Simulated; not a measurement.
# CuH₄ (doublet): one geometry, many settings at a displaced geometry (v2)

What do other methods and options give for CuH₄ (doublet) at this geometry, and how long do they take?

Program: an electronic-structure code, Gaussian basis. Level of theory: the settings change from run to run. These are calculated values, not measurements.

25 further runs of the same task are left out: 5 for a known fault of the program, 11 that didn't finish, 9 set aside as unsound or not needed.

**1. What is computed**

The geometry is a PBE0/def2-TZVP stationary point (not a proven minimum) with its atoms shifted at random (size 0.100 Å).

5 atoms, charge 0, spin multiplicity 2.

Atoms are counted from 1 here; the program's logs count them from 0.

Bond lengths: Cu1–H2 1.594 Å, Cu1–H3 1.585 Å, Cu1–H4 1.529 Å, Cu1–H5 1.684 Å. Angles: H2–Cu1–H3 36.6°, H2–Cu1–H4 146.2°, H2–Cu1–H5 170.1°, H3–Cu1–H4 175.2°, H3–Cu1–H5 140.6°, H4–Cu1–H5 35.6°.

**2. BCCD(T) on UHF/6-31G**

Contents of in.yaml:

```yaml
crystal:
  periodic: [false, false, false]
  atoms:
    - {symbol: Cu, position_ang: [0.005466, 0.002885, 0.000666]}
    - {symbol: H, position_ang: [-0.159408, 0.492811, 1.508660]}
    - {symbol: H, position_ang: [-0.082788, -0.502717, 1.500480]}
    - {symbol: H, position_ang: [0.000321, 0.405118, -1.474108]}
    - {symbol: H, position_ang: [-0.102738, -0.577119, -1.576991]}
basis:
  gaussian: {orbitals: 6-31G}
magnetization: {spin_polarized: true, initial_magnetization: 1}
correlation: {method: bccd_t, electrons: valence}
```

Launch:

```
dft run in.yaml --threads 1 --pin off --events-out ev --progress --plain --max-ram 2393MiB
```

The log of the run:

```text
Functional definition: HF
  name "HF"
  cite "Fock, Z. Phys. 61, 126 (1930) doi:10.1007/BF01340294"
  parent pbe
  exchange = exact_x
  correlation = 0
411 factors; integrals over basis functions are off by at most 6.2e-4 eV
mean field evaluation 1: about -44643.8194 eV, gradient 3.4e1 eV
mean field evaluation 2: about -44643.8288 eV, gradient 3.4e1 eV
mean field evaluation 4: about -44647.4154 eV, gradient 2.8e0 eV
mean field evaluation 8: about -44647.5177 eV, gradient 2.9e-1 eV
mean field evaluation 16: about -44644.0453 eV, gradient 1.3e0 eV
mean field evaluation 32: about -44642.5953 eV, gradient 6.5e0 eV
mean field evaluation 64: about -44644.2355 eV, gradient 1.2e-2 eV
mean field evaluation 96: about -44643.9393 eV, gradient 1.5e0 eV
mean field evaluation 128: about -44643.2522 eV, gradient 7.6e-1 eV
mean field -44647.52109852 eV, -1640.7661371938 hartree, gradient 6.2e-6 eV, S^2 0.787557; 2 other end points of the search recorded, 0 dependent functions left out
determinant -44647.52109852 eV, -1640.7661371938 hartree, with singles and doubles -44656.60219211 eV, -1641.0998612278 hartree
determinant -44644.35504633 eV, -1640.6497869219 hartree, with singles and doubles -44651.70537264 eV, -1640.9199064316 hartree
determinant -44644.23534185 eV, -1640.6453878635 hartree, with singles and doubles -44651.50905101 eV, -1640.9126917448 hartree
5 core orbitals not correlated: weight in the atoms' cores, before any rotation towards them, 1.000 or more for the frozen orbitals, at most 0.000 for the correlated occupied ones
reference -44647.52109852 eV, -1640.7661371938 hartree; 12, 11 occupied and 20, 21 virtual orbitals, 411 factors
second order -10.18727822 eV of doubles, -0.00000000 eV of singles
cycle   1  -8.95317580 eV  change    1.3e-1 eV  update   3.9e-2
cycle   2  -8.96227240 eV  change   -9.1e-3 eV  update   2.0e-2
cycle   3  -8.98763051 eV  change   -2.5e-2 eV  update   5.4e-3
cycle   4  -8.97587099 eV  change    1.2e-2 eV  update   2.3e-3
cycle   5  -8.97546655 eV  change    4.0e-4 eV  update   1.3e-3
cycle   6  -8.97751717 eV  change   -2.1e-3 eV  update   6.7e-4
cycle   7  -8.97779753 eV  change   -2.8e-4 eV  update   3.4e-4
cycle   8  -8.97704616 eV  change    7.5e-4 eV  update   1.9e-4
cycle   9  -8.97691098 eV  change    1.4e-4 eV  update   9.6e-5
cycle  10  -8.97705278 eV  change   -1.4e-4 eV  update   6.4e-5
cycle  11  -8.97689896 eV  change    1.5e-4 eV  update   3.6e-5
cycle  12  -8.97692549 eV  change   -2.7e-5 eV  update   2.0e-5
perturbative correction -0.48598651 eV, -0.0178596748 hartree
Total energy: -44656.98401051 eV, -1641.1138927954 hartree
```

It took 3.6 s on 1 thread of Arm Neoverse V2, shared host.

From the report: ⟨S²⟩ of the determinant 0.788 (pure doublet: 0.75); correlation -9.4629 eV; largest double amplitude 0.05.

**3. MRCISD+Q(relaxed)(5,3)/STO-3G**

Changes to in.yaml since step 2:

```diff
@@ -9,4 +9,5 @@
 basis:
-  gaussian: {orbitals: 6-31G}
-magnetization: {spin_polarized: true, initial_magnetization: 1}
-correlation: {method: bccd_t, electrons: valence}
+  gaussian: {orbitals: STO-3G}
+magnetization: {spin_polarized: false, initial_magnetization: 1}
+correlation: {method: fic_mrcisd_q_relaxed, electrons: valence, active_space: {window: {electrons: 5, orbitals: 3}}}
+accuracy: high
```

Same command.

The log of the run:

```text
Functional definition: HF
  name "HF"
  cite "Fock, Z. Phys. 61, 126 (1930) doi:10.1007/BF01340294"
  parent pbe
  exchange = exact_x
  correlation = 0
285 factors; integrals over basis functions are off by at most 7.2e-9 eV
mean field evaluation 1: about -43974.1422 eV, gradient 2.0e2 eV
mean field evaluation 2: about -43976.8996 eV, gradient 2.0e2 eV
mean field evaluation 4: about -44012.8719 eV, gradient 2.0e2 eV
mean field evaluation 8: about -44079.7004 eV, gradient 7.6e1 eV
mean field evaluation 16: about -44146.1560 eV, gradient 3.9e-1 eV
mean field evaluation 32: about -44146.1559 eV, gradient 4.1e-6 eV
mean field evaluation 64: about -44146.1559 eV, gradient 1.6e-3 eV
mean field evaluation 96: about -44146.6493 eV, gradient 9.9e-4 eV
mean field evaluation 128: about -44146.1545 eV, gradient 3.4e-3 eV
mean field evaluation 160: about -44135.1822 eV, gradient 1.2e1 eV
mean field evaluation 192: about -44146.6456 eV, gradient 7.6e-2 eV
mean field evaluation 224: about -44146.1555 eV, gradient 6.0e-2 eV
mean field evaluation 256: about -44146.1549 eV, gradient 5.3e-2 eV
mean field -44146.64925650 eV, -1622.3594365029 hartree, gradient 2.3e-8 eV, S^2 0.750000; 15 other end points of the search recorded, 0 dependent functions left out
[... 1 line left out ...]
state -44146.64925650 eV, -1622.3594365029 hartree
contracted CI cycle   1: correlation 0.00000000 eV, 0.0000000000 hartree, residual 1.40e1 eV
contracted CI cycle   2: correlation -4.15214359 eV, -0.1525884627 hartree, residual 5.47e0 eV
contracted CI cycle   3: correlation -4.78724422 eV, -0.1759279803 hartree, residual 3.00e0 eV
contracted CI cycle   4: correlation -4.99866416 eV, -0.1836975198 hartree, residual 1.37e0 eV
contracted CI cycle   5: correlation -5.03652608 eV, -0.1850889196 hartree, residual 6.21e-1 eV
contracted CI cycle   6: correlation -5.04546302 eV, -0.1854173461 hartree, residual 3.95e-1 eV
contracted CI cycle   7: correlation -5.05079757 eV, -0.1856133873 hartree, residual 3.71e-1 eV
contracted CI cycle   8: correlation -5.05473832 eV, -0.1857582071 hartree, residual 2.54e-1 eV
contracted CI cycle   9: correlation -5.05656632 eV, -0.1858253848 hartree, residual 1.80e-1 eV
contracted CI cycle  10: correlation -5.05745987 eV, -0.1858582220 hartree, residual 1.05e-1 eV
contracted CI cycle  11: correlation -5.05773670 eV, -0.1858683955 hartree, residual 6.23e-2 eV
contracted CI cycle  12: correlation -5.05784080 eV, -0.1858722212 hartree, residual 3.83e-2 eV
contracted CI cycle  13: correlation -5.05787897 eV, -0.1858736237 hartree, residual 2.64e-2 eV
contracted CI cycle  14: correlation -5.05789743 eV, -0.1858743022 hartree, residual 1.75e-2 eV
contracted CI cycle  15: correlation -5.05790467 eV, -0.1858745683 hartree, residual 1.21e-2 eV
contracted CI cycle  16: correlation -5.05790881 eV, -0.1858747205 hartree, residual 8.56e-3 eV
contracted CI cycle  17: correlation -5.05791042 eV, -0.1858747797 hartree, residual 4.93e-3 eV
contracted CI cycle  18: correlation -5.05791100 eV, -0.1858748009 hartree, residual 2.37e-3 eV
contracted CI cycle  19: correlation -5.05791113 eV, -0.1858748057 hartree, residual 1.38e-3 eV
contracted CI cycle  20: correlation -5.05791118 eV, -0.1858748074 hartree, residual 8.71e-4 eV
contracted CI cycle  21: correlation -5.05791120 eV, -0.1858748080 hartree, residual 4.29e-4 eV
contracted CI cycle  22: correlation -5.05791120 eV, -0.1858748082 hartree, residual 3.01e-4 eV
contracted CI cycle  23: correlation -5.05791120 eV, -0.1858748083 hartree, residual 1.85e-4 eV
contracted CI cycle  24: correlation -5.05791120 eV, -0.1858748083 hartree, residual 1.25e-4 eV
contracted CI cycle  25: correlation -5.05791120 eV, -0.1858748083 hartree, residual 9.49e-5 eV
contracted CI cycle  26: correlation -5.05791120 eV, -0.1858748084 hartree, residual 8.59e-5 eV
contracted CI cycle  27: correlation -5.05791120 eV, -0.1858748084 hartree, residual 6.57e-5 eV
contracted CI cycle  28: correlation -5.05791120 eV, -0.1858748084 hartree, residual 3.87e-5 eV
[... 263 lines left out ...]
contracted CI cycle 254: correlation -3.69416927 eV, -0.1357582166 hartree, residual 4.09e-1 eV
contracted CI cycle 255: correlation -3.70389030 eV, -0.1361154580 hartree, residual 4.64e-1 eV
contracted CI cycle 256: correlation -3.71442306 eV, -0.1365025299 hartree, residual 4.70e-1 eV
contracted CI cycle 257: correlation -3.72154541 eV, -0.1367642714 hartree, residual 4.54e-1 eV
contracted CI cycle 258: correlation -3.73184663 eV, -0.1371428343 hartree, residual 4.69e-1 eV
contracted CI cycle 259: correlation -3.73893727 eV, -0.1374034102 hartree, residual 3.67e-1 eV
contracted CI cycle 260: correlation -3.74507185 eV, -0.1376288521 hartree, residual 4.53e-1 eV
contracted CI cycle 261: correlation -3.75906118 eV, -0.1381429502 hartree, residual 6.06e-1 eV
contracted CI cycle 262: correlation -3.50269364 eV, -0.1287216172 hartree, residual 1.97e0 eV
contracted CI cycle 263: correlation -3.58078595 eV, -0.1315914564 hartree, residual 1.22e0 eV
contracted CI cycle 264: correlation -3.63359492 eV, -0.1335321503 hartree, residual 1.05e0 eV
contracted CI cycle 265: correlation -3.66462656 eV, -0.1346725421 hartree, residual 6.72e-1 eV
contracted CI cycle 266: correlation -3.67960111 eV, -0.1352228466 hartree, residual 6.58e-1 eV
contracted CI cycle 267: correlation -3.69653530 eV, -0.1358451667 hartree, residual 5.99e-1 eV
contracted CI cycle 268: correlation -3.70930927 eV, -0.1363146014 hartree, residual 5.11e-1 eV
contracted CI cycle 269: correlation -3.71744045 eV, -0.1366134169 hartree, residual 4.12e-1 eV
contracted CI cycle 270: correlation -3.72576881 eV, -0.1369194785 hartree, residual 4.70e-1 eV
contracted CI cycle 271: correlation -3.73459140 eV, -0.1372437027 hartree, residual 4.55e-1 eV
contracted CI cycle 272: correlation -3.74178297 eV, -0.1375079878 hartree, residual 4.62e-1 eV
contracted CI cycle 273: correlation 5.55496509 eV, 0.2041412018 hartree, residual 2.12e1 eV
contracted CI cycle 274: correlation -3.75104676 eV, -0.1378484259 hartree, residual 7.36e-1 eV
contracted CI cycle 275: correlation 5.56012499 eV, 0.2043308247 hartree, residual 2.12e1 eV
contracted CI cycle 276: correlation -3.75108478 eV, -0.1378498232 hartree, residual 7.08e-1 eV
contracted CI cycle 277: correlation 5.55984506 eV, 0.2043205375 hartree, residual 2.12e1 eV
contracted CI cycle 278: correlation -3.75109242 eV, -0.1378501039 hartree, residual 6.96e-1 eV
contracted CI cycle 279: correlation 5.55955269 eV, 0.2043097931 hartree, residual 2.12e1 eV
contracted CI cycle 280: correlation -3.75109978 eV, -0.1378503742 hartree, residual 6.83e-1 eV
contracted CI cycle 281: correlation 5.55927577 eV, 0.2042996163 hartree, residual 2.12e1 eV
contracted CI cycle 282: correlation -3.75110634 eV, -0.1378506152 hartree, residual 6.71e-1 eV
contracted CI cycle 283: correlation 5.55901278 eV, 0.2042899518 hartree, residual 2.12e1 eV
contracted CI cycle 284: correlation -3.75111221 eV, -0.1378508311 hartree, residual 6.59e-1 eV
contracted CI cycle 285: correlation 5.55876311 eV, 0.2042807765 hartree, residual 2.12e1 eV
contracted CI cycle 286: correlation -3.75111748 eV, -0.1378510248 hartree, residual 6.48e-1 eV
contracted CI cycle 287: correlation 5.55852618 eV, 0.2042720693 hartree, residual 2.12e1 eV
contracted CI cycle 288: correlation -3.75112221 eV, -0.1378511986 hartree, residual 6.37e-1 eV
contracted CI cycle 289: correlation 5.55830146 eV, 0.2042638110 hartree, residual 2.12e1 eV
contracted CI cycle 290: correlation -3.75112646 eV, -0.1378513549 hartree, residual 6.27e-1 eV
contracted CI cycle 291: correlation 5.55808849 eV, 0.2042559845 hartree, residual 2.12e1 eV
contracted CI cycle 292: correlation -3.75113029 eV, -0.1378514955 hartree, residual 6.17e-1 eV
contracted CI cycle 293: correlation 5.55788683 eV, 0.2042485738 hartree, residual 2.12e1 eV
contracted CI cycle 294: correlation -3.75113374 eV, -0.1378516222 hartree, residual 6.07e-1 eV
contracted CI cycle 295: correlation 5.55769609 eV, 0.2042415641 hartree, residual 2.12e1 eV
contracted CI cycle 296: correlation -3.75113684 eV, -0.1378517363 hartree, residual 5.98e-1 eV
contracted CI cycle 297: correlation 5.55751587 eV, 0.2042349411 hartree, residual 2.12e1 eV
contracted CI cycle 298: correlation -3.75113964 eV, -0.1378518391 hartree, residual 5.90e-1 eV
contracted CI cycle 299: correlation 5.55734579 eV, 0.2042286909 hartree, residual 2.12e1 eV
contracted CI cycle 300: correlation -3.75114216 eV, -0.1378519319 hartree, residual 5.81e-1 eV
state -44146.15590197 eV, -1622.3413060581 hartree; corrected -44155.32356132 eV, -1622.6782113254 hartree
state -44146.64925650 eV, -1622.3594365029 hartree; corrected -44153.13566259 eV, -1622.5978075298 hartree
WARN: 2 active orbitals are nearly empty or full. The corrections depend on them more than the energy does, and are more stable in an active space without them
Total energy: -44153.13566259 eV, -1622.5978075298 hartree
```

Run time: 3.4 s. Hardware: 1 thread of Arm Neoverse V2, shared host.

From the report: 3 determinants; active occupations 2.00, 2.00, 1.00. The report marks this result as in doubt.

**4. BCCD(T) on UHF/def2-mTZVP**

Changes to in.yaml since step 3:

```diff
@@ -9,5 +9,4 @@
 basis:
-  gaussian: {orbitals: STO-3G}
-magnetization: {spin_polarized: false, initial_magnetization: 1}
-correlation: {method: fic_mrcisd_q_relaxed, electrons: valence, active_space: {window: {electrons: 5, orbitals: 3}}}
-accuracy: high
+  gaussian: {orbitals: def2-mTZVP}
+magnetization: {spin_polarized: true, initial_magnetization: 1}
+correlation: {method: bccd_t, electrons: outside_noble_gas}
```

Launched as before.

The log of the run:

```text
Functional definition: HF
  name "HF"
  cite "Fock, Z. Phys. 61, 126 (1930) doi:10.1007/BF01340294"
  parent pbe
  exchange = exact_x
  correlation = 0
515 factors; integrals over basis functions are off by at most 7.8e-4 eV
mean field evaluation 1: about -44651.3652 eV, gradient 3.9e1 eV
mean field evaluation 2: about -44651.9190 eV, gradient 4.0e1 eV
mean field evaluation 4: about -44655.6202 eV, gradient 3.4e0 eV
mean field evaluation 8: about -44655.7471 eV, gradient 3.3e-1 eV
mean field evaluation 16: about -44655.7492 eV, gradient 3.2e-5 eV
mean field evaluation 32: about -44655.7164 eV, gradient 1.6e0 eV
mean field evaluation 64: about -44652.8353 eV, gradient 3.0e0 eV
mean field evaluation 96: about -44650.7333 eV, gradient 6.0e-1 eV
mean field evaluation 128: about -44641.4813 eV, gradient 7.6e1 eV
mean field evaluation 160: about -44649.6001 eV, gradient 1.4e0 eV
mean field evaluation 192: about -44649.7713 eV, gradient 1.1e-1 eV
mean field evaluation 224: about -44645.5071 eV, gradient 5.3e1 eV
mean field evaluation 256: about -44653.3501 eV, gradient 3.3e-1 eV
mean field evaluation 288: about -44652.7464 eV, gradient 2.6e-1 eV
mean field evaluation 320: about -44649.3845 eV, gradient 1.5e1 eV
mean field -44655.74918301 eV, -1641.0685137216 hartree, gradient 5.2e-6 eV, S^2 0.776506; 3 other end points of the search recorded, 0 dependent functions left out
determinant -44655.74918301 eV, -1641.0685137216 hartree, with singles and doubles -44664.96977834 eV, -1641.4073643499 hartree
determinant -44653.36331534 eV, -1640.9808347021 hartree, with singles and doubles -44662.61984475 eV, -1641.3210058836 hartree
determinant -44652.74225726 eV, -1640.9580112387 hartree, with singles and doubles -44661.85661299 eV, -1641.2929576335 hartree
9 core orbitals not correlated: weight in the atoms' cores, before any rotation towards them, 1.000 or more for the frozen orbitals, at most 0.000 for the correlated occupied ones
reference -44655.74918301 eV, -1641.0685137216 hartree; 8, 7 occupied and 28, 29 virtual orbitals, 515 factors
second order -10.41773433 eV of doubles, -0.00000000 eV of singles
cycle   1  -9.06427018 eV  change    1.6e-1 eV  update   3.7e-2
cycle   2  -9.09447112 eV  change   -3.0e-2 eV  update   2.1e-2
cycle   3  -9.11409401 eV  change   -2.0e-2 eV  update   3.7e-3
cycle   4  -9.10366409 eV  change    1.0e-2 eV  update   1.5e-3
cycle   5  -9.10337228 eV  change    2.9e-4 eV  update   9.2e-4
cycle   6  -9.10499237 eV  change   -1.6e-3 eV  update   4.1e-4
cycle   7  -9.10528984 eV  change   -3.0e-4 eV  update   1.7e-4
cycle   8  -9.10509480 eV  change    2.0e-4 eV  update   1.1e-4
cycle   9  -9.10504579 eV  change    4.9e-5 eV  update   6.3e-5
cycle  10  -9.10504610 eV  change   -3.1e-7 eV  update   3.0e-5
cycle  11  -9.10499881 eV  change    4.7e-5 eV  update   1.7e-5
cycle  12  -9.10503062 eV  change   -3.2e-5 eV  update   9.4e-6
cycle  13  -9.10503550 eV  change   -4.9e-6 eV  update   3.7e-6
perturbative correction -0.59925354 eV, -0.0220221615 hartree
Total energy: -44665.45347205 eV, -1641.4251397663 hartree
```

Wall time 4.7 s (1 thread of Arm Neoverse V2, shared host).

From the report: ⟨S²⟩ of the determinant 0.777 (pure doublet: 0.75); correlation -9.7043 eV; largest double amplitude 0.04.

**5. BCCD(T) on ROHF/6-31G***

Changes to in.yaml since step 4:

```diff
@@ -9,4 +9,4 @@
 basis:
-  gaussian: {orbitals: def2-mTZVP}
-magnetization: {spin_polarized: true, initial_magnetization: 1}
+  gaussian: {orbitals: "6-31G*"}
+magnetization: {spin_polarized: false, initial_magnetization: 1}
 correlation: {method: bccd_t, electrons: outside_noble_gas}
```

Launched as before.

The log of the run:

```text
Functional definition: HF
  name "HF"
  cite "Fock, Z. Phys. 61, 126 (1930) doi:10.1007/BF01340294"
  parent pbe
  exchange = exact_x
  correlation = 0
454 factors; integrals over basis functions are off by at most 6.6e-4 eV
mean field evaluation 1: about -44643.8418 eV, gradient 4.9e1 eV
mean field evaluation 2: about -44643.8832 eV, gradient 4.9e1 eV
mean field evaluation 4: about -44647.4345 eV, gradient 3.4e0 eV
mean field evaluation 8: about -44647.4843 eV, gradient 1.9e-1 eV
mean field evaluation 16: about -44647.4846 eV, gradient 1.2e-6 eV
mean field evaluation 32: about -44633.8308 eV, gradient 6.9e1 eV
mean field evaluation 64: about -44644.1783 eV, gradient 4.7e0 eV
mean field evaluation 96: about -44641.2887 eV, gradient 8.8e-1 eV
mean field evaluation 128: about -44644.8704 eV, gradient 2.5e0 eV
mean field evaluation 160: about -44645.6262 eV, gradient 1.5e-2 eV
mean field evaluation 192: about -44644.6572 eV, gradient 2.6e0 eV
mean field evaluation 224: about -44645.1777 eV, gradient 9.8e0 eV
mean field evaluation 256: about -44645.6262 eV, gradient 6.6e-2 eV
mean field -44647.48462189 eV, -1640.7647967025 hartree, gradient 1.2e-6 eV, S^2 0.750000; 1 other end points of the search recorded, 0 dependent functions left out
mean field evaluation 288: about -44637.6714 eV, gradient 3.4e1 eV
determinant -44647.48462189 eV, -1640.7647967025 hartree, with singles and doubles -44656.56864011 eV, -1641.0986282145 hartree
determinant -44645.62619023 eV, -1640.6965005987 hartree, with singles and doubles -44654.70375777 eV, -1641.0300950529 hartree
9 core orbitals not correlated: weight in the atoms' cores, before any rotation towards them, 1.000 or more for the frozen orbitals, at most 0.000 for the correlated occupied ones
reference -44647.48462189 eV, -1640.7647967025 hartree; 8, 7 occupied and 27, 28 virtual orbitals, 454 factors
second order -9.84269893 eV of doubles, -0.02433234 eV of singles
cycle   1  -8.96671127 eV  change    1.2e-1 eV  update   3.9e-2
cycle   2  -8.97607719 eV  change   -9.4e-3 eV  update   1.9e-2
cycle   3  -8.99856773 eV  change   -2.2e-2 eV  update   4.5e-3
cycle   4  -8.98952189 eV  change    9.0e-3 eV  update   2.1e-3
cycle   5  -8.98800057 eV  change    1.5e-3 eV  update   1.1e-3
cycle   6  -8.98923119 eV  change   -1.2e-3 eV  update   5.5e-4
cycle   7  -8.98927263 eV  change   -4.1e-5 eV  update   2.8e-4
cycle   8  -8.98873756 eV  change    5.4e-4 eV  update   1.4e-4
cycle   9  -8.98866508 eV  change    7.2e-5 eV  update   6.4e-5
cycle  10  -8.98874437 eV  change   -7.9e-5 eV  update   4.1e-5
cycle  11  -8.98866968 eV  change    7.5e-5 eV  update   2.4e-5
cycle  12  -8.98867936 eV  change   -9.7e-6 eV  update   1.3e-5
perturbative correction -0.49561069 eV, -0.0182133570 hartree
Total energy: -44656.96891194 eV, -1641.1133379332 hartree
```

It took 3.3 s on 1 thread of Arm Neoverse V2, shared host.

From the report: correlation -9.4843 eV; largest double amplitude 0.05.

(Part 1 of 2 ends here.)
